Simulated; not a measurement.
Crystal: RbBi.

```xyz
2
Lattice="4.6853 0.0000 0.0000 0.0000 4.6853 0.0000 0.0000 0.0000 3.8589" Properties=species:S:1:pos:R:3 pbc="T T T"
Bi    0.0000    0.0000    0.0000
Rb    2.3426    2.3426    1.9294
```

The cell comes from a database or a generator and needn't be the stable form of this composition.

Base run:

```yaml
Program: an electronic-structure code
Functional: PBE
Potentials_or_basis: all-electron LAPW, scalar-relativistic
Cutoff: 115 eV (chosen from the basis error)
Basis_error_allowed: 0.001 eV/atom
k_mesh: 6 × 6 × 7
Occupations: gaussian, width 0.1 eV
Spin: no spin polarisation
```

Its results: band gap on the k mesh none (metal or under the smearing width); pressure -0.4 GPa.

**Question.** The run is repeated on the same cell with these changes: functional from PBE to LDA; occupations from gaussian, width 0.1 eV to gaussian, width 0.02 eV. What comes out?

**Answer.** Band gap on the k mesh none (metal or under the smearing width); pressure -2.5 GPa.

Caveats: spin-orbit coupling is left out, which moves the levels of the heavy elements.

Wall time of the runs with 2 atoms in the input: PBE single point, 10 s; LDA single point, 11 s. They ran on one thread of Arm Neoverse V1. Each time covers all that its run computed. The hosts were shared, so the times are rough. The program was a development build.
